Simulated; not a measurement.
# ZnSe2: Sb on a Zn site

What does Sb on a Zn site do to the electrons of ZnSe2 (Pa-3 host)? The defect is relaxed in a supercell and its densities are compared with the perfect crystal's.

Method: DFT PBE, scalar-relativistic, plane waves, PAW.

### 1 The structure to begin with

The structure is cubic, space group Pa-3 (No. 205). Conventional cell: a = 6.374 Å, b = 6.374 Å, c = 6.374 Å, α = 90.00°, β = 90.00°, γ = 90.00°. Zn (site symmetry -3) is surrounded by 6 Se at 2.68 Å. Around Se (site symmetry 3) lie 1 Se at 2.40 Å and 3 Zn at 2.68 Å.

Coordinates:

```
Zn Se
1.0
    -6.37413    6.37413    6.37413
     6.37413   -6.37413    6.37413
     6.37413    6.37413   -6.37413
Zn Se
16 32
Direct
  0.75000 0.25000 0.00000
  0.25000 0.75000 0.00000
  0.25000 0.25000 0.50000
  0.75000 0.75000 0.50000
  0.75000 0.00000 0.25000
  0.25000 0.50000 0.25000
  0.25000 0.00000 0.75000
  0.75000 0.50000 0.75000
  0.50000 0.25000 0.25000
  0.00000 0.75000 0.25000
  0.00000 0.25000 0.75000
  0.50000 0.75000 0.75000
  0.00000 0.00000 0.00000
  0.50000 0.50000 0.00000
  0.50000 0.00000 0.50000
  0.00000 0.50000 0.50000
  0.14148 0.25000 0.00000
  0.64148 0.75000 0.00000
  0.64148 0.25000 0.50000
  0.14148 0.75000 0.50000
  0.25000 0.00000 0.14148
  0.75000 0.50000 0.14148
  0.75000 0.00000 0.64148
  0.25000 0.50000 0.64148
  0.00000 0.14148 0.25000
  0.50000 0.64148 0.25000
  0.50000 0.14148 0.75000
  0.00000 0.64148 0.75000
  0.60852 0.10852 0.10852
  0.10852 0.60852 0.10852
  0.10852 0.10852 0.60852
  0.60852 0.60852 0.60852
  0.35852 0.25000 0.00000
  0.85852 0.75000 0.00000
  0.85852 0.25000 0.50000
  0.35852 0.75000 0.50000
  0.25000 0.00000 0.35852
  0.75000 0.50000 0.35852
  0.75000 0.00000 0.85852
  0.25000 0.50000 0.85852
  0.00000 0.35852 0.25000
  0.50000 0.85852 0.25000
  0.50000 0.35852 0.75000
  0.00000 0.85852 0.75000
  0.39148 0.39148 0.39148
  0.89148 0.89148 0.39148
  0.89148 0.39148 0.89148
  0.39148 0.89148 0.89148
```

The runs take a perfect supercell of 48 atoms; the defect goes to fractional position (0.750, 0.250, 0.000).

### 2 The perfect supercell

input.yaml reads:

```yaml
crystal:
  lattice:
    - [-6.374129, 6.374129, 6.374129]
    - [6.374129, -6.374129, 6.374129]
    - [6.374129, 6.374129, -6.374129]
  atoms:
    - { symbol: Zn, position: [0.75, 0.25, 0.0] }
    - { symbol: Zn, position: [0.25, 0.75, 0.0] }
    - { symbol: Zn, position: [0.25, 0.25, 0.5] }
    - { symbol: Zn, position: [0.75, 0.75, 0.5] }
    - { symbol: Zn, position: [0.75, 0.0, 0.25] }
    - { symbol: Zn, position: [0.25, 0.5, 0.25] }
    - { symbol: Zn, position: [0.25, 0.0, 0.75] }
    - { symbol: Zn, position: [0.75, 0.5, 0.75] }
    - { symbol: Zn, position: [0.5, 0.25, 0.25] }
    - { symbol: Zn, position: [0.0, 0.75, 0.25] }
    - { symbol: Zn, position: [0.0, 0.25, 0.75] }
    - { symbol: Zn, position: [0.5, 0.75, 0.75] }
    - { symbol: Zn, position: [0.0, 0.0, 0.0] }
    - { symbol: Zn, position: [0.5, 0.5, 0.0] }
    - { symbol: Zn, position: [0.5, 0.0, 0.5] }
    - { symbol: Zn, position: [0.0, 0.5, 0.5] }
    - { symbol: Se, position: [0.141477, 0.25, 0.0] }
    - { symbol: Se, position: [0.641477, 0.75, 0.0] }
    - { symbol: Se, position: [0.641477, 0.25, 0.5] }
    - { symbol: Se, position: [0.141477, 0.75, 0.5] }
    - { symbol: Se, position: [0.25, 0.0, 0.141477] }
    - { symbol: Se, position: [0.75, 0.5, 0.141477] }
    - { symbol: Se, position: [0.75, 0.0, 0.641477] }
    - { symbol: Se, position: [0.25, 0.5, 0.641477] }
    - { symbol: Se, position: [0.0, 0.141477, 0.25] }
    - { symbol: Se, position: [0.5, 0.641477, 0.25] }
    - { symbol: Se, position: [0.5, 0.141477, 0.75] }
    - { symbol: Se, position: [0.0, 0.641477, 0.75] }
    - { symbol: Se, position: [0.608523, 0.108523, 0.108523] }
    - { symbol: Se, position: [0.108523, 0.608523, 0.108523] }
    - { symbol: Se, position: [0.108523, 0.108523, 0.608523] }
    - { symbol: Se, position: [0.608523, 0.608523, 0.608523] }
    - { symbol: Se, position: [0.358523, 0.25, 0.0] }
    - { symbol: Se, position: [0.858523, 0.75, 0.0] }
    - { symbol: Se, position: [0.858523, 0.25, 0.5] }
    - { symbol: Se, position: [0.358523, 0.75, 0.5] }
    - { symbol: Se, position: [0.25, 0.0, 0.358523] }
    - { symbol: Se, position: [0.75, 0.5, 0.358523] }
    - { symbol: Se, position: [0.75, 0.0, 0.858523] }
    - { symbol: Se, position: [0.25, 0.5, 0.858523] }
    - { symbol: Se, position: [0.0, 0.358523, 0.25] }
    - { symbol: Se, position: [0.5, 0.858523, 0.25] }
    - { symbol: Se, position: [0.5, 0.358523, 0.75] }
    - { symbol: Se, position: [0.0, 0.858523, 0.75] }
    - { symbol: Se, position: [0.391477, 0.391477, 0.391477] }
    - { symbol: Se, position: [0.891477, 0.891477, 0.391477] }
    - { symbol: Se, position: [0.891477, 0.391477, 0.891477] }
    - { symbol: Se, position: [0.391477, 0.891477, 0.891477] }
basis:
  ecutwfc: 420
  fft_grid_basis: typed
kpoints:
  mp_grid: { grid: [1, 1, 1] }
hamiltonian:
  xc: pbe
  pseudopotentials: { kind: paw }
scf:
  occupations: { method: gaussian, width: 0.05 }
output:
  forces: true
  stress: false
  eigenvalues: true
  bader: false
  write_density: true
  volumetric_format: npy
```

The run is started by

```console
> dft run input.yaml --threads 8 --pin off --max-ram 16384MiB --backend cpu --events-out ev --progress --plain --runs-dir out
```

Log (excerpt; [...] marks lines left out):

```text
Warning: RAYON_NUM_THREADS=8 ignored (pool sized by the plan → 8); use --threads N
[...]
Pseudopotentials: kind: paw
Pseudopotential: Zn, paw, valence charge 12, recommended cutoff 420 eV (normal), Zn.paw
Pseudopotential: Se, paw, valence charge 16, recommended cutoff 420 eV (normal), Se.paw
Functional definition: PBE
[...]
Crystal: 48 atoms, lattice volume = 1035.911 Å³
Basis set: ecut = 420 eV, 20209 PW (Γ), exchange–correlation on 150×150×150 points (8 copies of the dense FFT grid, shifted against one another)
Bands: 423, of which v1, the nominal top of the filled ones, is band 352 counted from 1 (351 counted from 0)
Symmetry: 96 space group operations
[...]
SCF iter   8: F=-228129.992191 eV  HF=-228129.992191 eV  |F-HF|=2.33e-10  |Δ(HF+E_count)|=   7.43e-8  Δρ=9.85e-7  dr2=1.21e-8  ethr=1.42e-11  ⟨swp⟩=9.0  Hψ=1940  notcnv=0
[...]
SCF converged after 8 iterations
Free energy (F): -228129.992191 eV
[...]
E sigma→0 (E₀):  -228129.992191 eV
Fermi energy:    9.457658 eV
[...]
--- Forces (eV/Å), atoms counted from 1 ---
  atom   1  Zn     0.00000000    -0.00000000    -0.00000000
  atom   2  Zn     0.00000000    -0.00000000     0.00000000
  atom   3  Zn    -0.00000000    -0.00000000     0.00000000
  atom   4  Zn    -0.00000000    -0.00000000     0.00000000
  atom   5  Zn     0.00000000    -0.00000000     0.00000000
  atom   6  Zn     0.00000000    -0.00000000    -0.00000000
  atom   7  Zn     0.00000000    -0.00000000    -0.00000000
  atom   8  Zn     0.00000000    -0.00000000     0.00000000
[...]
--- Band table (eV) ---
[...]
```

Run time: 7.8 s. Hardware: 8 threads of Arm Neoverse V1, shared host; peak memory 1.5 GiB.

### 3 Relaxing the defect cell

Atoms within 3.2 Å of the site are nudged at random by about 0.03 Å, and the nearest get small starting moments, so that symmetry and spin can break.

input.yaml, as its differences from that of step 2:

```diff
@@ -6,3 +6,3 @@
   atoms:
-    - { symbol: Zn, position: [0.75, 0.25, 0.0] }
+    - { symbol: Sb, position: [0.7497862939, 0.2491166246, -0.0016961366], spin: 0.5 }
     - { symbol: Zn, position: [0.25, 0.75, 0.0] }
@@ -27,3 +27,3 @@
     - { symbol: Se, position: [0.25, 0.0, 0.141477] }
-    - { symbol: Se, position: [0.75, 0.5, 0.141477] }
+    - { symbol: Se, position: [0.7538166884, 0.496744951, 0.1452959453], spin: 0.5 }
     - { symbol: Se, position: [0.75, 0.0, 0.641477] }
@@ -32,5 +32,5 @@
     - { symbol: Se, position: [0.5, 0.641477, 0.25] }
-    - { symbol: Se, position: [0.5, 0.141477, 0.75] }
+    - { symbol: Se, position: [0.5004079456, 0.144886671, 0.7527074822], spin: 0.5 }
     - { symbol: Se, position: [0.0, 0.641477, 0.75] }
-    - { symbol: Se, position: [0.608523, 0.108523, 0.108523] }
+    - { symbol: Se, position: [0.6146403817, 0.1082312926, 0.112128915], spin: 0.5 }
     - { symbol: Se, position: [0.108523, 0.608523, 0.108523] }
@@ -44,5 +44,5 @@
     - { symbol: Se, position: [0.75, 0.5, 0.358523] }
-    - { symbol: Se, position: [0.75, 0.0, 0.858523] }
+    - { symbol: Se, position: [0.7451545288, -0.0025993434, 0.8555919706], spin: 0.5 }
     - { symbol: Se, position: [0.25, 0.5, 0.858523] }
-    - { symbol: Se, position: [0.0, 0.358523, 0.25] }
+    - { symbol: Se, position: [0.0020841399, 0.3546422439, 0.2475848165], spin: 0.5 }
     - { symbol: Se, position: [0.5, 0.858523, 0.25] }
@@ -52,4 +52,6 @@
     - { symbol: Se, position: [0.891477, 0.891477, 0.391477] }
-    - { symbol: Se, position: [0.891477, 0.391477, 0.891477] }
+    - { symbol: Se, position: [0.8923478657, 0.3964916826, 0.8911454438], spin: 0.5 }
     - { symbol: Se, position: [0.391477, 0.891477, 0.891477] }
+magnetization:
+  spin_polarized: true
 basis:
@@ -67,5 +69,10 @@
   stress: false
-  eigenvalues: true
+  eigenvalues: false
   bader: false
-  write_density: true
+  write_density: false
   volumetric_format: npy
+  populations: true
+relax:
+  adjacent_minimum: "off"
+  max_steps: 30
+  f_tol: 0.05
```

The run is started by

```console
> dft run input.yaml --threads 8 --pin off --max-ram 16384MiB --backend cpu --events-out ev --progress --plain --runs-dir out
```

Log:

```text
settings of this run that can trade accuracy for cost: output.eigenvalues: false. Do not mix this run's numbers with those of runs without the same settings; the input reference describes each key
Warning: RAYON_NUM_THREADS=8 ignored (pool sized by the plan → 8); use --threads N
Engine: dft, aarch64-unknown-linux-gnu
[... 1 set-up line as earlier in the session ...]
Pseudopotential: Sb, paw, valence charge 15, recommended cutoff 420 eV (normal), Sb.paw
[... 3 set-up lines as earlier in the session ...]
  parameter kappa = 0.804
  parameter beta = 0.06672455060314922
  exchange = pbe_x(kappa = kappa, mu = beta*pi^2/3)
  correlation = pbe_c(beta = beta)
Crystal: 48 atoms, lattice volume = 1035.911 Å³
Basis set: ecut = 420 eV, 20209 PW (Γ), exchange–correlation on 150×150×150 points (8 copies of the dense FFT grid, shifted against one another)
Bands: 427, of which v1, the nominal top of the filled ones, is band 354 counted from 1 (353 counted from 0)
Symmetry: 1 space group operations
Space group: P1 (ITA 1), of the structure as read, at distance tolerance 1.0e-4 Å
Magnetic group: BNS 1.1 (UNI 1), of the structure as read, at distance tolerance 1.0e-4 Å
k-points: 1
Non-local potential: Sb, projectors of the file, l = 0: 2, l = 1: 2, l = 2: 2, l = 3: 2
Non-local potential: Zn, projectors of the file, l = 0: 2, l = 1: 2, l = 2: 3, l = 3: 1
Non-local potential: Se, projectors of the file, l = 0: 2, l = 1: 2, l = 2: 3, l = 3: 1
PAW form: soft (Blöchl's): semilocal exchange-correlation on the pseudo side does not see the compensation charge
PAW one-centre angular grid: Sb, 590 points (default); XC on 64 Gauss nodes
PAW one-centre angular grid: Zn, 590 points (default); XC on 64 Gauss nodes
PAW one-centre angular grid: Se, 590 points (default); XC on 64 Gauss nodes
Initial density: superposition of atomic densities (chi_scale 0.1, normalization cell, long waves kept (reshape's long-wave potential 0.22 eV rms))
Starting moments: Σ|m| = 3.5 μB on 7 of 48 sites
Initial wavefunctions: pseudopotential atomic-orbital guess
Functional: x = pbe(κ = 0.804, μ = 0.2195149727645171), c = pbe(β = 0.06672455060314922)
SCF iter   1: F=—  HF=-231298.697517 eV  |F-HF|=—  |Δ(HF+E_count)|=         —  Δρ=2.89e-2 (↑2.89e-2 ↓2.33e-2)  dr2=2.42e1  dr2_m=2.34e0  M=0.192 μB ∫|m|=0.440 μB  β_m=0.30  ethr=3.10e-3  ⟨swp⟩=6.0  Hψ=3265  notcnv=0  defer=16
preconditioner: auto → Kerker (q_TF=auto, 2.560 Å⁻¹)  [metal: Δε(μ)=0.017 eV  Ē_g=11.058 eV  σ=0.050 eV  W_gap=0.19  n_scr=320 (ndim 8)  ℏωp=22.4 eV  f_vac=0.000  D(μ)=22.46/eV (n_scr^D=140)]
spin=Collinear: Kerker preconditioning applied to the charge; magnetization (m = ρ↑ − ρ↓) channel mixes plain (no charge-response kernel on spin).
SCF iter   2: F=—  HF=-231296.289990 eV  |F-HF|=—  |Δ(HF+E_count)|=    2.41e0  Δρ=2.04e-2 (↑2.04e-2 ↓1.60e-2)  dr2=1.48e1  dr2_m=1.15e0  M=0.192 μB ∫|m|=0.355 μB  β_m=0.30  ethr=3.10e-3  ⟨swp⟩=2.0  Hψ=1004  notcnv=0  defer=115
preconditioner: auto → Resta (q_TF=auto, 2.560 Å⁻¹)  ε∞=5.2  [insulator: Δε(μ)=0.857 eV  Ē_g=10.874 eV  σ=0.050 eV  W_gap=0.54  n_scr=320 (ndim 8)  ℏωp=22.4 eV  f_vac=0.000  D(μ)=33.91/eV (n_scr^D=248)  ε∞_Penn≈5.2]
spin=Collinear: Resta preconditioning applied to the charge; magnetization (m = ρ↑ − ρ↓) channel mixes plain (no charge-response kernel on spin).
SCF iter   3: F=—  HF=-231293.092386 eV  |F-HF|=—  |Δ(HF+E_count)|=    3.20e0  Δρ=9.37e-3 (↑9.37e-3 ↓7.86e-3)  dr2=1.38e0  dr2_m=5.68e-1  M=0.402 μB ∫|m|=0.486 μB  β_m=0.30  ethr=2.09e-3  ⟨swp⟩=3.0  Hψ=1015  notcnv=0  defer=115
SCF iter   4: F=—  HF=-231292.852847 eV  |F-HF|=—  |Δ(HF+E_count)|=   2.40e-1  Δρ=6.07e-3 (↑6.07e-3 ↓5.57e-3)  dr2=3.62e-1  dr2_m=2.78e-1  M=0.424 μB ∫|m|=0.463 μB  β_m=0.30  ethr=1.96e-4  ⟨swp⟩=2.5  Hψ=1469  notcnv=0  defer=114
[... 118 lines left out ...]
    - { symbol: Se, position: [0.6430670634987344, 0.24929774951239114, 0.5045146178247565] }
    - { symbol: Se, position: [0.13412447938086766, 0.7437488366102163, 0.48922208943369305] }
    - { symbol: Se, position: [0.2515091852592485, 0.0010151870732661786, 0.13821253268342276] }
    - { symbol: Se, position: [0.7501589504440808, 0.5175955098186592, 0.1503958355268376] }
    - { symbol: Se, position: [0.7494358684970635, -0.003270977611326574, 0.6396428063238946] }
    - { symbol: Se, position: [0.24386492782812222, 0.49182921121067436, 0.63682026165914] }
    - { symbol: Se, position: [0.0050173531239767755, 0.1427056686382263, 0.2528480390642029] }
    - { symbol: Se, position: [0.5008386176208067, 0.6412010956222843, 0.2506083736199576] }
    - { symbol: Se, position: [0.482356469797432, 0.12781771414768117, 0.7318900721151764] }
    - { symbol: Se, position: [-0.008254421598318566, 0.6386609623695981, 0.7472344459589237] }
    - { symbol: Se, position: [0.6221359342814947, 0.12234323203634126, 0.14118507379218956] }
    - { symbol: Se, position: [0.11353454187620238, 0.6120005253063241, 0.10424243260206595] }
    - { symbol: Se, position: [0.11080806608343635, 0.10881543869585425, 0.6119977226850235] }
    - { symbol: Se, position: [0.6029087547683251, 0.6085611402751308, 0.6104047867075499] }
    - { symbol: Se, position: [0.3591916256920385, 0.2482571612626271, -0.0006797800496990969] }
    - { symbol: Se, position: [0.858885751110698, 0.7496157020819448, 0.0006666243050661783] }
    - { symbol: Se, position: [0.8644545680371227, 0.25406753027825585, 0.5072308293082258] }
    - { symbol: Se, position: [0.3572020127609372, 0.7490967235972557, 0.4967506340273424] }
    - { symbol: Se, position: [0.25384067803300364, 0.00011854132393743222, 0.3569048057544089] }
    - { symbol: Se, position: [0.7521370933806207, 0.5104468066844868, 0.3664307133012337] }
    - { symbol: Se, position: [0.7460095791671456, -0.02067171068064702, 0.8508245069312494] }
    - { symbol: Se, position: [0.2521128020159593, 0.4993735484683522, 0.8599852625742224] }
    - { symbol: Se, position: [0.020677928871254907, 0.3712745879853991, 0.2699938549048462] }
    - { symbol: Se, position: [0.5026577310947793, 0.8593689482395069, 0.24740245137578276] }
    - { symbol: Se, position: [0.4987428954213145, 0.3570942513942706, 0.7491083007701842] }
    - { symbol: Se, position: [-0.0008636784462523403, 0.8600178417347191, 0.74955401398626] }
    - { symbol: Se, position: [0.3915449938968593, 0.3882035775994458, 0.38940304538758613] }
    - { symbol: Se, position: [0.8943350972966169, 0.8946320458752972, 0.3907933436462607] }
    - { symbol: Se, position: [0.8967499782118005, 0.3982501052209709, 0.8814263225497266] }
    - { symbol: Se, position: [0.3722625917711581, 0.8725371060615887, 0.8724003958395662] }
--- Löwdin populations: 48 sites ---
  site symbol       q [e]    m [muB]
     0     Sb     14.4209    -0.0004
     1     Zn     10.7651    -0.0011
     2     Zn     10.7802     0.0039
     3     Zn     10.7814     0.0058
     4     Zn     10.7634    -0.0001
     5     Zn     10.7748     0.0021
     6     Zn     10.7656    -0.0001
     7     Zn     10.7751     0.0039
     8     Zn     10.7679     0.0007
     9     Zn     10.7781     0.0076
    10     Zn     10.7778     0.0048
    11     Zn     10.7626     0.0002
    12     Zn     10.7744    -0.0000
    13     Zn     10.7727    -0.0003
    14     Zn     10.7692    -0.0002
    15     Zn     10.7695    -0.0006
    16     Se     16.4861     0.0046
    17     Se     16.4843     0.0016
    18     Se     16.4877     0.0052
    19     Se     16.4746     0.0081
    20     Se     16.4865     0.0027
    21     Se     16.3254     0.0028
    22     Se     16.4825     0.0073
    23     Se     16.4792     0.0101
    24     Se     16.4834     0.0041
    25     Se     16.4964     0.0083
    26     Se     16.3336     0.0033
    27     Se     16.4775     0.0063
    28     Se     16.5231     0.3802
    29     Se     16.4888     0.0025
    30     Se     16.4875     0.0038
    31     Se     16.4875     0.0030
    32     Se     16.4862    -0.0002
    33     Se     16.4871     0.0041
    34     Se     16.4717     0.0100
    35     Se     16.4854     0.0039
    36     Se     16.4904     0.0077
    37     Se     16.4677     0.0047
    38     Se     16.3262     0.0033
    39     Se     16.4924     0.0039
    40     Se     16.3167     0.0084
    41     Se     16.4869     0.0023
    42     Se     16.4837     0.0055
    43     Se     16.4944     0.0046
    44     Se     16.4908     0.0025
    45     Se     16.4903     0.0035
    46     Se     16.3598     0.0013
    47     Se     16.7138     0.4279
  spilling = 0.005620 (of n_electrons = 707.000000)
settings of this run that can trade accuracy for cost: output.eigenvalues: false. Do not mix this run's numbers with those of runs without the same settings; the input reference describes each key
```

Run time: 87 s. Hardware: 8 threads of Arm Neoverse V1, shared host; peak memory 2.6 GiB.

```tsv
step	energy from step 1 (eV)	largest force component (eV/Å)
1	0.000	1.058
2	-0.938	0.529
3	-1.099	0.516
4	-1.179	0.341
5	-1.251	0.145
6	-1.266	0.046
7	-1.266	0.046
```

(Part 1 of 4 ends here.)
